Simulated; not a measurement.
# CNO: short molecular dynamics

This session takes CNO and sets out to run short molecular dynamics at set temperatures.

Computed with an electronic-structure code (DFT PBE+D3(BJ), scalar-relativistic, plane waves, PAW, unless a step's input says otherwise).

1 further run of the same task is left out (set aside as unsound or not needed).

## Step 1: Starting point

It takes space group Pnma (No. 62, orthorhombic). Conventional cell: a = 11.500 Å, b = 4.070 Å, c = 3.742 Å, α = 90.00°, β = 90.00°, γ = 90.00°. C (site symmetry m) has 1 O at 1.16 Å and 1 N at 1.25 Å as nearest neighbours. Around N (site symmetry m) lie 1 C at 1.25 Å. O (site symmetry m) has 1 C at 1.16 Å as nearest neighbours.

Structure file:

```
C N O
1.0
     0.00000   -4.06994   -3.74218
     0.00000    4.06994   -3.74218
    11.50046    0.00000    0.00000
C N O
8 8 8
Direct
  0.68823 0.43823 0.89870
  0.18823 0.93823 0.89870
  0.81177 0.56177 0.39870
  0.31177 0.06177 0.39870
  0.31177 0.56177 0.10130
  0.81177 0.06177 0.10130
  0.18823 0.43823 0.60130
  0.68823 0.93823 0.60130
  0.10353 0.85353 0.99285
  0.60353 0.35353 0.99285
  0.89647 0.64647 0.49285
  0.39647 0.14647 0.49285
  0.89647 0.14647 0.00715
  0.39647 0.64647 0.00715
  0.10353 0.35353 0.50715
  0.60353 0.85353 0.50715
  0.76423 0.51423 0.81035
  0.26423 0.01423 0.81035
  0.73577 0.48577 0.31035
  0.23577 0.98577 0.31035
  0.23577 0.48577 0.18965
  0.73577 0.98577 0.18965
  0.26423 0.51423 0.68965
  0.76423 0.01423 0.68965
```

It goes back to an entry of the Materials Project, which need not be the stable form.

It is built from the cell relaxed beforehand with the same method (14.60 Å³/atom).

## Step 2: The perfect supercell on the trajectory's mesh

File input.yaml:

```yaml
crystal:
  lattice:
    - [0.0, -4.0699426948, -3.742182969]
    - [0.0, 4.0699426948, -3.742182969]
    - [11.5004647361, 0.0, 0.0]
  atoms:
    - { symbol: C, position: [0.6882281495, 0.4382281495, 0.8986998496] }
    - { symbol: C, position: [0.1882281495, 0.9382281495, 0.8986998496] }
    - { symbol: C, position: [0.8117718505, 0.5617718505, 0.3986998496] }
    - { symbol: C, position: [0.3117718505, 0.0617718505, 0.3986998496] }
    - { symbol: C, position: [0.3117718505, 0.5617718505, 0.1013001504] }
    - { symbol: C, position: [0.8117718505, 0.0617718505, 0.1013001504] }
    - { symbol: C, position: [0.1882281495, 0.4382281495, 0.6013001504] }
    - { symbol: C, position: [0.6882281495, 0.9382281495, 0.6013001504] }
    - { symbol: "N", position: [0.1035312567, 0.8535312567, 0.9928506358] }
    - { symbol: "N", position: [0.6035312567, 0.3535312567, 0.9928506358] }
    - { symbol: "N", position: [0.8964687433, 0.6464687433, 0.4928506358] }
    - { symbol: "N", position: [0.3964687433, 0.1464687433, 0.4928506358] }
    - { symbol: "N", position: [0.8964687433, 0.1464687433, 0.0071493642] }
    - { symbol: "N", position: [0.3964687433, 0.6464687433, 0.0071493642] }
    - { symbol: "N", position: [0.1035312567, 0.3535312567, 0.5071493642] }
    - { symbol: "N", position: [0.6035312567, 0.8535312567, 0.5071493642] }
    - { symbol: O, position: [0.7642294939, 0.5142294939, 0.8103502458] }
    - { symbol: O, position: [0.2642294939, 0.0142294939, 0.8103502458] }
    - { symbol: O, position: [0.7357705061, 0.4857705061, 0.3103502458] }
    - { symbol: O, position: [0.2357705061, 0.9857705061, 0.3103502458] }
    - { symbol: O, position: [0.2357705061, 0.4857705061, 0.1896497542] }
    - { symbol: O, position: [0.7357705061, 0.9857705061, 0.1896497542] }
    - { symbol: O, position: [0.2642294939, 0.5142294939, 0.6896497542] }
    - { symbol: O, position: [0.7642294939, 0.0142294939, 0.6896497542] }
  symmetry: { detect: false }
basis:
  ecutwfc: 420
kpoints:
  mp_grid: { grid: [4, 4, 2], shift: [0.5, 0.5, 0.5] }
hamiltonian:
  xc: pbe
  dispersion: d3bj
scf:
  occupations: { method: gaussian, width: 0.1 }
output:
  forces: true
  stress: true
  eigenvalues: true
```

Run with:

```
dft run input.yaml --threads 4 --pin off --max-ram 9216MiB --backend cpu --events-out ev --progress --plain --runs-dir out
```

Output, cut to the lines that bear on the results:

```text
Warning: RAYON_NUM_THREADS=4 ignored (pool sized by the plan → 4); use --threads N
[...]
Pseudopotentials: kind: paw
Pseudopotential: C, paw, valence charge 4, recommended cutoff 420 eV (normal), C.paw
Pseudopotential: N, paw, valence charge 5, recommended cutoff 420 eV (normal), N.paw
Pseudopotential: O, paw, valence charge 6, recommended cutoff 420 eV (normal), O.paw
Functional definition: PBE
[...]
Crystal: 24 atoms, lattice volume = 350.315 Å³
Basis set: ecut = 420 eV, 6887 PW (Γ), exchange–correlation on 80×80×160 points (8 copies of the dense FFT grid, shifted against one another)
Bands: 84, of which v1, the nominal top of the filled ones, is band 60 counted from 1 (59 counted from 0)
Symmetry: 1 space group operations
[...]
Entropy (-TS):   -0.045583 eV (-1.899 meV/atom)
Fermi energy:    0.274483 eV
[...]
--- Forces (eV/Å), atoms counted from 1 ---
  atom   1  C      0.01139644    -0.00000063     0.01216949
  atom   2  C      0.01139436    -0.00000091     0.01216811
  atom   3  C      0.01139777     0.00000130    -0.01217018
  atom   4  C      0.01139990     0.00000115    -0.01217165
  atom   5  C     -0.01140229     0.00000083    -0.01217271
  atom   6  C     -0.01140500     0.00000065    -0.01217454
  atom   7  C     -0.01140090    -0.00000117     0.01217198
  atom   8  C     -0.01139938    -0.00000136     0.01217101
[...]
--- Stress (GPa, compression-positive) ---
       -0.018964      -0.000001       0.000000
       -0.000001       0.087852      -0.000003
        0.000000      -0.000003      -0.023066
  P = ⅓ Tr σ = 0.0153 GPa (0.153 kbar)
--- Band table (eV; the first three rows and the last of 16) ---
[...]
```

Run time: 12 s. Hardware: 4 threads of Arm Neoverse V1, shared host; peak memory 1 GiB.

## Step 3: The perfect supercell under the smearing of the next run

input.yaml, as its differences from that of step 2:

```diff
@@ -30,3 +30,2 @@
     - { symbol: O, position: [0.7642294939, 0.0142294939, 0.6896497542] }
-  symmetry: { detect: false }
 basis:
@@ -39,3 +38,3 @@
 scf:
-  occupations: { method: gaussian, width: 0.1 }
+  occupations: { method: fermi_dirac, width: 0.05 }
 output:
```

Run with:

```
dft run input.yaml --threads 4 --pin off --max-ram 9216MiB --backend cpu --events-out ev --progress --plain --runs-dir out
```

Output, cut to the lines that bear on the results:

```text
[...]
SCF converged after 8 iterations
Free energy (F): -9598.691443 eV
[...]
E sigma→0 (E₀):  -9598.661536 eV
Entropy (-TS):   -0.059814 eV (-2.492 meV/atom)
Fermi energy:    0.274773 eV
[...]
--- Forces (eV/Å), atoms counted from 1 ---
  atom   1  C      0.01069301    -0.00000000     0.01169961
  atom   2  C      0.01069301    -0.00000000     0.01169961
  atom   3  C      0.01069301     0.00000000    -0.01169961
[...]
  atom   5  C     -0.01069301     0.00000000    -0.01169961
  atom   6  C     -0.01069301     0.00000000    -0.01169961
  atom   7  C     -0.01069301    -0.00000000     0.01169961
  atom   8  C     -0.01069301    -0.00000000     0.01169961
[...]
--- Stress (GPa, compression-positive) ---
       -0.017411      -0.000000       0.000000
       -0.000000       0.087414       0.000000
        0.000000       0.000000      -0.019692
  P = ⅓ Tr σ = 0.0168 GPa (0.168 kbar)
--- Band table (eV; the first three rows and the last of 6) ---
[...]
```

Run time: 3.7 s. Hardware: 4 threads of Arm Neoverse V1, shared host; peak memory 0.98 GiB.

## Step 4: Molecular dynamics, 150 K

30 steps of 2 fs with a Langevin thermostat, velocities drawn for 150 K, at 1.00 times the reference volume.

input.yaml, as its differences from that of step 3:

```diff
@@ -39,2 +39,4 @@
   occupations: { method: fermi_dirac, width: 0.05 }
+  lower_state_search: "off"
+  convergence: { dr2_threshold: 1.0e-07 }
 output:
@@ -42,2 +44,9 @@
   stress: true
-  eigenvalues: true
+md:
+  timestep: 2.0
+  n_steps: 30
+  ensemble: nvt_langevin
+  temperature: 150.0
+  initial_velocities: maxwell_boltzmann
+  seed: 14771
+  friction: 0.02
```

Run with:

```
dft run input.yaml --threads 4 --pin off --max-ram 9216MiB --backend cpu --events-out ev --progress --plain --runs-dir out
```

Output, cut to the lines that bear on the results:

```text
Warning: md: disabling space-group detection — thermal motion breaks the input geometry's symmetry, so no spatial operation reduces the k-mesh or symmetrises the density; time reversal is kept, so that k and −k are solved as one point where they differ and the mesh holds both, and exact [...]
Warning: output.stress: scf.convergence.dr2_threshold = 1e-7 eV (the SCF's general default) is looser than the 2.4e-9 eV advised for a printed stress (1e-10 eV for each atom of the cell: 24). What an SCF threshold leaves in a stress goes as its square root, and in the free energy as the [...]
Warning: RAYON_NUM_THREADS=4 ignored (pool sized by the plan → 4); use --threads N
[...]
Pseudopotentials: kind: paw
[...]
Functional definition: PBE
[...]
Crystal: 24 atoms, lattice volume = 350.315 Å³
Basis set: ecut = 420 eV, 6887 PW (Γ), exchange–correlation on 80×80×160 points (8 copies of the dense FFT grid, shifted against one another)
Bands: 84, of which v1, the nominal top of the filled ones, is band 60 counted from 1 (59 counted from 0)
Symmetry: 1 space group operations
k-points: 16 of 32 (time reversal used)
[...]
SCF iter   1: F=—  HF=-9598.794656 eV  |F-HF|=—  |Δ(HF+E_count)|=         —  Δρ=1.40e-2  dr2=4.32e-1  ethr=1.77e-3  ⟨swp⟩=5.9  Hψ=5558  notcnv=0  defer=63
[...]
md step     0: t =     0.00 fs  T =   143.8 K  F+E_penalty+E_count = -9598.69144328 eV  E_kin = 0.445947 eV  P_inst = 0.1527 GPa  (8 SCF iters)
[...]
md step     1: t =     2.00 fs  T =   127.6 K  F+E_penalty+E_count = -9598.64748551 eV  E_kin = 0.395707 eV  P_inst = 0.2078 GPa  (8 SCF iters)
[...]
```

## Step 5: More of the same log: dynamics (nvt_langevin) at 150 K, volume x 1.0

Output, continued, cut to the lines that bear on the results:

```text
SCF iter   1: F=—  HF=-9598.598454 eV  |F-HF|=—  |Δ(HF+E_count)|=         —  Δρ=3.63e-3  dr2=6.06e-2  ethr=4.75e-5  ⟨swp⟩=3.2  Hψ=6097  notcnv=0  defer=1
[...]
md step     2: t =     4.00 fs  T =   116.8 K  F+E_penalty+E_count = -9598.59351053 eV  E_kin = 0.362286 eV  P_inst = 0.2650 GPa  (8 SCF iters)
[...]
  atom   7  C     -0.87373739    -0.09620478     0.22834941
  atom   8  C      0.60880909     0.81986101     0.01729285
[...]
--- Stress (GPa, compression-positive) ---
       -5.578646       0.051090       3.267063
        0.051098       0.738251       0.846936
        3.267063       0.846933      -1.624891
  P = ⅓ Tr σ = -2.1551 GPa (-21.551 kbar)
--- MD trajectory: 30 steps, t = 0.0 → 60.0 fs ---
  final state: T = 643.2 K   F+E_penalty+E_count = -9601.92754817 eV   E_kin = 1.995265 eV
```

It took 5.8 min on 4 threads of Arm Neoverse V1, shared host; peak memory 1.2 GiB.

## Step 6: Along the run

Step by step (energy changes from step 0; pressure with its kinetic part):

```tsv
time (fs)	T (K)	potential (meV/atom)	pressure (GPa)
0.0	144	0.0	0.2
2.0	128	1.8	0.2
4.0	117	4.1	0.3
6.0	115	3.1	0.2
8.0	111	1.9	0.1
10.0	127	2.8	0.1
12.0	124	3.2	-0.2
14.0	152	1.0	-0.5
16.0	175	-1.4	-0.6
18.0	198	-4.7	-0.4
20.0	217	-10.1	0.0
22.0	266	-18.5	0.4
24.0	324	-28.3	0.9
26.0	398	-39.1	1.2
28.0	497	-52.6	1.1
30.0	556	-67.8	0.8
32.0	652	-81.6	0.5
34.0	668	-91.9	0.6
36.0	682	-96.7	1.4
38.0	625	-94.3	2.9
40.0	585	-90.5	4.8
42.0	570	-90.8	6.7
44.0	530	-92.2	8.5
46.0	490	-92.1	9.9
48.0	480	-95.0	10.8
50.0	551	-106.7	10.7
52.0	623	-118.9	9.4
54.0	689	-130.6	7.2
56.0	696	-140.3	4.4
58.0	699	-141.0	1.4
60.0	643	-134.8	-1.5
```

Positions and forces at chosen times:

```xyz
24
Lattice="0.000 -4.070 -3.742 0.000 4.070 -3.742 11.500 0.000 0.000" Properties=species:S:1:pos:R:3:forces:R:3 pbc="T T T" time_fs=40.0 T_K=585
C    10.244   -1.021   -4.145    0.195    0.068    0.326
C    10.371    3.135   -4.168   -1.433   -1.010   -1.065
C     4.590   -0.897   -5.202    1.631    0.328   -0.733
C     4.648   -0.939   -1.301    0.040    0.086   -0.539
C     1.034    0.903   -3.319   -1.331    0.255   -1.073
C     1.159   -3.091   -3.245    1.921    0.457    1.301
C     6.911    0.981   -2.273    0.893    0.133   -0.566
C     7.049    1.005   -6.009   -0.304   -0.782   -0.251
N    11.427    3.288   -3.523   -0.304    1.026   -0.395
N    11.274   -0.689   -3.519   -1.594   -2.637   -0.250
N     5.713   -0.601   -5.714   -3.414   -5.647    0.022
N     5.714   -0.626   -1.897   -1.939   -2.210    1.000
N     0.094   -3.317   -3.848    0.481   -0.715    0.479
N    -0.029    0.627   -3.921    1.477    2.470    0.211
N     5.816    0.775   -1.696    1.177    1.698   -0.417
N     6.023    0.622   -5.442    1.940    5.758    0.922
O     9.257   -1.137   -4.734   -0.732   -0.711   -0.423
O     9.403   -1.091   -1.071    0.752    0.074    0.830
O     3.553   -1.059   -4.725   -0.963   -0.677    0.352
O     3.593    2.979   -4.573    0.178   -0.522    0.152
O     2.023    1.010   -2.764    2.191    0.721    1.131
O     2.164    1.139   -6.380   -1.564    0.051   -1.116
O     7.922    0.940   -2.860   -0.373    0.786    0.372
O     8.002   -2.947   -2.914    1.072    1.001   -0.268
24
Lattice="0.000 -4.070 -3.742 0.000 4.070 -3.742 11.500 0.000 0.000" Properties=species:S:1:pos:R:3:forces:R:3 pbc="T T T" time_fs=60.0 T_K=643
C    10.074   -1.049   -4.175   -0.240    0.511   -0.730
C    10.278    3.098   -4.219    2.134    1.015    0.950
C     4.512   -0.918   -5.191   -1.748    0.141    0.494
C     4.515   -0.866   -1.243   -2.053   -1.346    0.632
C     1.106    0.910   -3.290    0.809   -0.166    0.442
C     1.244   -3.123   -3.168   -2.913   -0.922   -1.581
C     6.995    0.944   -2.295   -0.874   -0.096    0.228
C     7.182    0.929   -6.091    0.609    0.820    0.017
N    11.323    3.374   -3.610   -0.194    0.291   -0.224
N    11.083   -0.737   -3.475   -1.138    0.799   -1.466
N     5.619   -0.696   -5.758   -0.832    1.421    1.265
N     5.623   -0.674   -1.779   -0.613    1.528    0.587
N     0.213   -3.385   -3.800   -0.167   -0.973   -0.021
N     0.061    0.638   -3.947    0.728   -0.939    1.300
N     5.889    0.858   -1.671    1.336   -1.512   -0.842
N     6.139    0.700   -5.359    1.956   -1.274   -2.426
O     9.133   -1.323   -4.848    1.839    0.375    1.294
O     9.323   -1.200   -1.059   -2.274   -0.888   -0.958
O     3.422   -1.144   -4.736    3.026    0.356   -1.097
O     3.464    2.850   -4.537    2.305    0.959   -0.756
O     2.114    1.153   -2.715   -1.788   -0.223   -1.070
O     2.143    1.297   -6.325    3.390    1.325    1.885
O     7.989    1.006   -2.895   -0.124    0.224    0.165
O     8.166   -2.768   -2.939   -3.174   -1.426    1.911
```

Pair distribution functions g(r) over the second half, up to half the cell's height:

```tsv
r (Å)	C-N	C-O	N-N	N-O
1.05	0.0	0.0	0.0	0.0
1.15	1.9	25.9	0.0	0.0
1.25	20.7	0.3	0.7	0.0
1.35	0.0	0.0	6.0	0.0
1.45	0.0	0.0	4.4	0.0
1.55	0.0	0.0	3.6	0.0
1.65	0.0	0.0	0.6	0.0
1.75	0.0	0.0	0.7	0.0
1.85	0.0	0.0	0.3	0.0
1.95	0.0	0.0	0.0	0.0
2.05	2.5	0.0	0.0	0.0
2.15	3.1	0.0	0.0	0.0
2.25	1.8	0.0	0.0	0.0
2.35	0.2	0.0	0.1	3.1
2.45	0.1	0.0	0.6	2.9
2.55	0.5	0.0	0.8	0.0
2.65	0.7	0.0	0.7	0.0
```

## Step 7: The last frame on a finer mesh

File input.yaml:

```yaml
crystal:
  lattice:
    - [0.0, -4.0699426948, -3.742182969]
    - [0.0, 4.0699426948, -3.742182969]
    - [11.5004647361, 0.0, 0.0]
  atoms:
    - { symbol: C, position: [0.68663757, 0.4289852371, 0.8759537596] }
    - { symbol: C, position: [0.1830243385, 0.9443205383, 0.8936881694] }
    - { symbol: C, position: [0.8063098622, 0.5807518607, 0.3923152842] }
    - { symbol: C, position: [0.272423597, 0.0596251957, 0.3925736587] }
    - { symbol: C, position: [0.3278152231, 0.5513939338, 0.0961600605] }
    - { symbol: C, position: [0.8069500035, 0.0396574979, 0.1081791969] }
    - { symbol: C, position: [0.1906616524, 0.4225299546, 0.6082467355] }
    - { symbol: C, position: [0.6997755524, 0.9279994587, 0.6244803931] }
    - { symbol: "N", position: [0.0677611354, 0.8968788916, 0.9846082316] }
    - { symbol: "N", position: [0.5548435021, 0.3737821287, 0.9636825393] }
    - { symbol: "N", position: [0.8548628945, 0.6837888676, 0.4886148445] }
    - { symbol: "N", position: [0.3203724901, 0.1548856581, 0.4889213168] }
    - { symbol: "N", position: [0.9235183481, 0.0918533278, 0.0185259389] }
    - { symbol: "N", position: [0.4489842084, 0.6058346931, 0.0052685856] }
    - { symbol: "N", position: [0.1177968239, 0.328640838, 0.5120512882] }
    - { symbol: "N", position: [0.6300630186, 0.8019700868, 0.5338453199] }
    - { symbol: O, position: [0.810209639, 0.4851688775, 0.7940997931] }
    - { symbol: O, position: [0.2889416147, 0.9941432125, 0.8107004276] }
    - { symbol: O, position: [0.7733741912, 0.4922713342, 0.2975580608] }
    - { symbol: O, position: [0.256119777, 0.9563660792, 0.3011850052] }
    - { symbol: O, position: [0.2210586908, 0.5043880187, 0.1838081446] }
    - { symbol: O, position: [0.6857297585, 0.0045028675, 0.1863042462] }
    - { symbol: O, position: [0.2631434189, 0.5104151028, 0.6946398953] }
    - { symbol: O, position: [0.7327510037, 0.0526149781, 0.7100273674] }
basis:
  ecutwfc: 420
kpoints:
  mp_grid: { grid: [6, 6, 4] }
hamiltonian:
  xc: pbe
  dispersion: d3bj
scf:
  occupations: { method: fermi_dirac, width: 0.05 }
output:
  forces: true
  stress: true
  eigenvalues: true
  populations: true
```

Run with:

```
dft run input.yaml --threads 4 --pin off --max-ram 9216MiB --backend cpu --events-out ev --progress --plain --runs-dir out
```

Output, cut to the lines that bear on the results:

```text
Warning: RAYON_NUM_THREADS=4 ignored (pool sized by the plan → 4); use --threads N
[...]
Pseudopotentials: kind: paw
Pseudopotential: C, paw, valence charge 4, recommended cutoff 420 eV (normal), C.paw
Pseudopotential: N, paw, valence charge 5, recommended cutoff 420 eV (normal), N.paw
Pseudopotential: O, paw, valence charge 6, recommended cutoff 420 eV (normal), O.paw
Functional definition: PBE
[...]
Crystal: 24 atoms, lattice volume = 350.315 Å³
[...]
     4      C      3.3759
     5      C      3.3560
     6      C      3.3603
     7      C      3.3894
     8      N      5.2164
     9      N      5.2138
    10      N      5.2055
    11      N      5.2063
    12      N      5.2132
    13      N      5.2189
    14      N      5.2334
    15      N      5.1991
    16      O      6.2142
    17      O      6.2001
    18      O      6.2096
    19      O      6.2184
    20      O      6.1996
    21      O      6.1850
    22      O      6.1814
    23      O      6.2070
  spilling = 0.014016 (of n_electrons = 120.000000)
```

It took 98 s on 4 threads of Arm Neoverse V1, shared host; peak memory 1.9 GiB.

Site by site:

```tsv
atom	Löwdin electrons
C1	3.38
C2	3.37
C3	3.39
C4	3.39
C5	3.38
C6	3.36
C7	3.36
C8	3.39
N9	5.22
N10	5.21
N11	5.21
N12	5.21
N13	5.21
N14	5.22
N15	5.23
N16	5.20
O17	6.21
O18	6.20
O19	6.21
O20	6.22
O21	6.20
O22	6.18
O23	6.18
O24	6.21
```

The Löwdin counts miss 1.68 of the 120 electrons, which the atomic orbitals do not span, so they are no charges.

Against the trajectory's mesh the free energy moves by +0.0 meV/atom and the forces by up to 0.000 eV/Å.

## Step 8: Molecular dynamics, 450 K

32 steps of 2 fs with a Langevin thermostat, velocities drawn for 450 K, at 1.00 times the reference volume. The positions go on from an earlier stage's last frame.

input.yaml, as its differences from that of step 7:

```diff
@@ -23,3 +23,3 @@
     - { symbol: O, position: [0.810209639, 0.4851688775, 0.7940997931] }
-    - { symbol: O, position: [0.2889416147, 0.9941432125, 0.8107004276] }
+    - { symbol: O, position: [0.2889416147, -0.0058567875, 0.8107004276] }
     - { symbol: O, position: [0.7733741912, 0.4922713342, 0.2975580608] }
@@ -27,3 +27,3 @@
     - { symbol: O, position: [0.2210586908, 0.5043880187, 0.1838081446] }
-    - { symbol: O, position: [0.6857297585, 0.0045028675, 0.1863042462] }
+    - { symbol: O, position: [0.6857297585, 1.0045028675, 0.1863042462] }
     - { symbol: O, position: [0.2631434189, 0.5104151028, 0.6946398953] }
@@ -33,3 +33,3 @@
 kpoints:
-  mp_grid: { grid: [6, 6, 4] }
+  mp_grid: { grid: [4, 4, 2], shift: [0.5, 0.5, 0.5] }
 hamiltonian:
@@ -39,2 +39,4 @@
   occupations: { method: fermi_dirac, width: 0.05 }
+  lower_state_search: "off"
+  convergence: { dr2_threshold: 1.0e-07 }
 output:
@@ -42,3 +44,9 @@
   stress: true
-  eigenvalues: true
-  populations: true
+md:
+  timestep: 2.0
+  n_steps: 32
+  ensemble: nvt_langevin
+  temperature: 450.0
+  initial_velocities: maxwell_boltzmann
+  seed: 14772
+  friction: 0.02
```

Run with:

```
dft run input.yaml --threads 4 --pin off --max-ram 9216MiB --backend cpu --events-out ev --progress --plain --runs-dir out
```

Output, cut to the lines that bear on the results:

```text
Warning: md: disabling space-group detection — thermal motion breaks the input geometry's symmetry, so no spatial operation reduces the k-mesh or symmetrises the density; time reversal is kept, so that k and −k are solved as one point where they differ and the mesh holds both, and exact [...]
Warning: output.stress: scf.convergence.dr2_threshold = 1e-7 eV (the SCF's general default) is looser than the 2.4e-9 eV advised for a printed stress (1e-10 eV for each atom of the cell: 24). What an SCF threshold leaves in a stress goes as its square root, and in the free energy as the [...]
Warning: RAYON_NUM_THREADS=4 ignored (pool sized by the plan → 4); use --threads N
[...]
Pseudopotentials: kind: paw
[...]
Functional definition: PBE
[...]
Crystal: 24 atoms, lattice volume = 350.315 Å³
Basis set: ecut = 420 eV, 6887 PW (Γ), exchange–correlation on 80×80×160 points (8 copies of the dense FFT grid, shifted against one another)
Bands: 84, of which v1, the nominal top of the filled ones, is band 60 counted from 1 (59 counted from 0)
Symmetry: 1 space group operations
k-points: 16 of 32 (time reversal used)
[...]
SCF iter   1: F=—  HF=-9602.041283 eV  |F-HF|=—  |Δ(HF+E_count)|=         —  Δρ=1.43e-2  dr2=5.05e-1  ethr=1.77e-3  ⟨swp⟩=5.8  Hψ=5601  notcnv=0  defer=103
[...]
md step     0: t =     0.00 fs  T =   431.2 K  F+E_penalty+E_count = -9601.92754815 eV  E_kin = 1.337841 eV  P_inst = -1.7471 GPa  (10 SCF iters)
[...]
SCF iter   9: F=-9601.849094 eV  HF=-9601.849094 eV  |F-HF|=6.62e-9  |Δ(HF+E_count)|=   1.70e-7  Δρ=4.71e-6  dr2=8.07e-8  ethr=8.33e-11  ⟨swp⟩=3.0  Hψ=5278  notcnv=0
[...]
```

[end of part 1 of 3]
